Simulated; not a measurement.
# AlNi3: a line through an energy map, part 2 of 2

How does the energy of AlNi3 (Fm-3m, No. 225; 4 atoms in the cell) vary with volume per atom, at length along [111] over the lengths across it = 1.000?

DFT PBEsol, scalar-relativistic, plane waves, PAW. Earlier steps stand in the parts before.

### Step 12. Changing settings: basis.precision f64, dr2_threshold 1.0e-09, eigensolver.kind davidson, ecutwfc left out

The input, input.yaml:

```yaml
crystal:
  lattice:
    - [0.0, 2.8423824484, 2.8423824484]
    - [2.8423824484, 0.0, 2.8423824484]
    - [2.8423824484, 2.8423824484, 0.0]
  atoms:
    - { symbol: Al, position: [0.5, 0.5, 0.5] }
    - { symbol: Ni, position: [0.25, 0.25, 0.25] }
    - { symbol: Ni, position: [0.0, 0.0, 0.0] }
    - { symbol: Ni, position: [0.75, 0.75, 0.75] }
basis:
  precision: f64
kpoints:
  mp_grid: { grid: [14, 14, 14] }
hamiltonian:
  xc: pbesol
  pseudopotentials: { kind: paw, paw: { folder: soft_1 } }
scf:
  occupations: { method: gaussian, width: 0.15 }
  convergence: { dr2_threshold: 1.0e-09 }
  eigensolver: { kind: davidson }
output:
  forces: true
  eigenvalues: true
  stress: true
```

On the command line:

```
dft run input.yaml --threads 4 --pin off --max-ram 8192MiB --backend cpu --events-out ev --progress --plain --runs-dir out
```

Standard output, shortened:

```text
Warning: <dir> the record states the generating functional pbe (its physics header spells it `PBE`), which answers neither for hamiltonian.xc's functional nor for the pbesol family's — results may be inconsistent (PPs are generated against a specific XC)
[...]
Warning: output.stress: scf.convergence.dr2_threshold = 1e-9 eV is looser than the 4e-10 eV advised for a printed stress (1e-10 eV for each atom of the cell: 4). What an SCF threshold leaves in a stress goes as its square root, and in the free energy as the threshold itself, and one [...]
Warning: RAYON_NUM_THREADS=4 ignored (pool sized by the plan → 4); use --threads N
[...]
Pseudopotentials: kind: paw
Pseudopotential: Al, paw, valence charge 3, recommended cutoff 420 eV (normal), <dir>
Pseudopotential: Ni, paw, valence charge 18, recommended cutoff 420 eV (normal), <dir>
Functional definition: PBEsol
[...]
Crystal: 4 atoms, lattice volume = 45.928 Å³
Basis set: ecut = 420 eV, 893 PW (Γ), exchange–correlation on 54×54×54 points (8 copies of the dense FFT grid, shifted against one another)
Bands: 35, of which v1, the nominal top of the filled ones, is band 29 counted from 1 (28 counted from 0)
Symmetry: 48 space group operations
Space group: Fm-3m (ITA 225), of the structure as read, at distance tolerance 3.6e-5 Å
k-points: 104 of 2744
[...]
SCF iter   1: F=—  HF=-17941.338516 eV  |F-HF|=—  |Δ(HF+E_count)|=         —  Δρ=6.05e-2  dr2=1.75e0  ethr=1.00e-1  ⟨swp⟩=5.2  Hψ=10220  notcnv=0
[...]
SCF iter  11: F=-17940.982811 eV  HF=-17940.982811 eV  |F-HF|=4.98e-10  |Δ(HF+E_count)|=   1.48e-9  Δρ=1.32e-6  dr2=7.43e-10  ethr=1.75e-11  ⟨swp⟩=2.2  Hψ=6681  notcnv=0
[...]
SCF converged after 11 iterations
Free energy (F): -17940.982811 eV
[...]
E sigma→0 (E₀):  -17940.965816 eV
Entropy (-TS):   -0.033990 eV (-8.498 meV/atom)
Fermi energy:    15.270747 eV
[...]
--- Forces (eV/Å), atoms counted from 1 ---
  atom   1  Al    -0.00000000     0.00000000    -0.00000000
  atom   2  Ni     0.00000000     0.00000000     0.00000000
  atom   3  Ni    -0.00000000     0.00000000     0.00000000
  atom   4  Ni     0.00000000    -0.00000000     0.00000000
[...]
--- Stress (GPa, compression-positive) ---
       -8.399645       0.000000      -0.000000
        0.000000      -8.399645       0.000000
        0.000000      -0.000000      -8.399645
  P = ⅓ Tr σ = -8.3996 GPa (-83.996 kbar)
--- Band table (eV; the first three rows and the last of 104) ---
[...]
```

It took 4.9 s on 4 threads of AMD EPYC 7R43 (Zen 3), shared host; peak memory 0.46 GiB.

| run | ending | energy change | pressure (GPa) | gap (eV) | force (eV/Å) | cycles | time |
| --- | --- | --- | --- | --- | --- | --- | --- |
| step 11 | converged | 0 | -8.4 | 0.00 | 0.00 | 9 | 2.5 s |
| variant | converged | +1.6 meV/atom | -8.4 | 0.00 | 0.00 | 11 | 4.9 s |

Changing the arithmetic precision, convergence setting, solver and cutoff moves the energy by +1.6 meV/atom. Cost: 11 SCF cycles against 9, 4.9 s against 2.5 s.

### Step 13. Point (11.658 Å³, 1.000)

The input, input.yaml:

```yaml
crystal:
  lattice:
    - [0.0, 2.8568318709, 2.8568318709]
    - [2.8568318709, 0.0, 2.8568318709]
    - [2.8568318709, 2.8568318709, 0.0]
  atoms:
    - { symbol: Al, position: [0.5, 0.5, 0.5] }
    - { symbol: Ni, position: [0.25, 0.25, 0.25] }
    - { symbol: Ni, position: [0.0, 0.0, 0.0] }
    - { symbol: Ni, position: [0.75, 0.75, 0.75] }
basis:
  ecutwfc: 520.0
kpoints:
  mp_grid: { grid: [14, 14, 14] }
hamiltonian:
  xc: pbesol
  pseudopotentials: { kind: paw, paw: { folder: soft_1 } }
scf:
  occupations: { method: gaussian, width: 0.15 }
output:
  forces: true
  stress: true
  eigenvalues: true
```

On the command line:

```
dft run input.yaml --threads 4 --pin off --max-ram 8192MiB --backend cpu --events-out ev --progress --plain --runs-dir out
```

Standard output, shortened:

```text
[...]
SCF converged after 9 iterations
Free energy (F): -17940.947131 eV
[...]
E sigma→0 (E₀):  -17940.929764 eV
Entropy (-TS):   -0.034735 eV (-8.684 meV/atom)
Fermi energy:    14.976017 eV
[...]
--- Forces (eV/Å), atoms counted from 1 ---
  atom   1  Al    -0.00000000     0.00000000    -0.00000000
  atom   2  Ni     0.00000000     0.00000000     0.00000000
  atom   3  Ni    -0.00000000    -0.00000000     0.00000000
  atom   4  Ni    -0.00000000    -0.00000000     0.00000000
[...]
--- Stress (GPa, compression-positive) ---
      -10.761888      -0.000000      -0.000000
       -0.000000     -10.761888      -0.000000
       -0.000000       0.000000     -10.761888
  P = ⅓ Tr σ = -10.7619 GPa (-107.619 kbar)
--- Band table (eV; the first three rows and the last of 104) ---
[...]
```

Run time: 4 s. Hardware: 4 threads of AMD EPYC 7R43 (Zen 3), shared host; peak memory 0.52 GiB.

Energy on the map's scale: 25 meV/atom.

### Step 14. Grid point (11.833 Å³, 1.000)

Changes to input.yaml since step 13:

```diff
@@ -2,5 +2,5 @@
   lattice:
-    - [0.0, 2.8568318709, 2.8568318709]
-    - [2.8568318709, 0.0, 2.8568318709]
-    - [2.8568318709, 2.8568318709, 0.0]
+    - [0.0, 2.8710557128, 2.8710557128]
+    - [2.8710557128, 0.0, 2.8710557128]
+    - [2.8710557128, 2.8710557128, 0.0]
   atoms:
```

On the command line:

```
dft run input.yaml --threads 4 --pin off --max-ram 8192MiB --backend cpu --events-out ev --progress --plain --runs-dir out
```

Standard output, shortened:

```text
[...]
SCF converged after 9 iterations
Free energy (F): -17940.895353 eV
[...]
E sigma→0 (E₀):  -17940.877619 eV
Entropy (-TS):   -0.035467 eV (-8.867 meV/atom)
Fermi energy:    14.693577 eV
[...]
--- Forces (eV/Å), atoms counted from 1 ---
  atom   1  Al    -0.00000000     0.00000000     0.00000000
  atom   2  Ni     0.00000000    -0.00000000    -0.00000000
  atom   3  Ni    -0.00000000     0.00000000    -0.00000000
  atom   4  Ni     0.00000000     0.00000000     0.00000000
[...]
--- Stress (GPa, compression-positive) ---
      -12.908040      -0.000000       0.000000
        0.000000     -12.908040       0.000000
       -0.000000      -0.000000     -12.908040
  P = ⅓ Tr σ = -12.9080 GPa (-129.080 kbar)
--- Band table (eV; the first three rows and the last of 104) ---
[...]
```

It took 3.3 s on 4 threads of AMD EPYC 7R43 (Zen 3), shared host; peak memory 0.53 GiB.

Energy on the map's scale: 38 meV/atom.

### Step 15. What came out

This closing draws on all 2 parts.

| volume per atom (Å³) | step | energy (meV/atom) | slope (meV/atom per Å³) | pressure (GPa) |
| --- | --- | --- | --- | --- |
| 10.080 | 3 | 51 | −127 | 20.3 |
| 10.255 | 4 | 32 | −97 | 15.5 |
| 10.430 | 5 | 18 | −69 | 11.1 |
| 10.606 | 6 | 8 | −44 | 7.1 |
| 10.781 | 7 | 1.9 | −21 | 3.4 |
| 10.956 | – | 0 | 0 | 0.1 |
| 11.132 | 8 | 1.7 | 19 | −3.0 |
| 11.307 | 10 | 7 | 36 | −5.8 |
| 11.482 | 11 | 14 | 52 | −8.4 |
| 11.658 | 13 | 25 | 67 | −10.8 |
| 11.833 | 14 | 38 | 81 | −12.9 |

Energies count from the relaxed crystal. Rows without a step come from runs not printed here or follow by symmetry. Slopes come from the forces (and the stress, where the cell changes), not from differences of energies.

| run | outcome |
| --- | --- |
| step 9, run with xc_grid 3 (against step 8) | 0.0 meV/atom |
| step 12, run with basis.precision f64, dr2_threshold 1.0e-09, eigensolver.kind davidson, ecutwfc left out (against step 11) | +1.6 meV/atom |

Along the line the energy is lowest at 10.956 Å³, 0 meV/atom from the zero. Energies and slopes round the minimum, fitted together, put the minimum at 10.9591 Å³, with a curvature of about 110 meV/atom per (Å³)². V·d²E/dV² there is about 200 GPa, a bulk modulus under this line's constraint. The highest point computed, at 10.080 Å³, lies 51 meV/atom above the lowest. This is one cut through a surface in two coordinates; it holds the lowest point sampled, which need not be a minimum. The final runs have no spin polarisation, so no magnetic state was tried and one may lie lower.
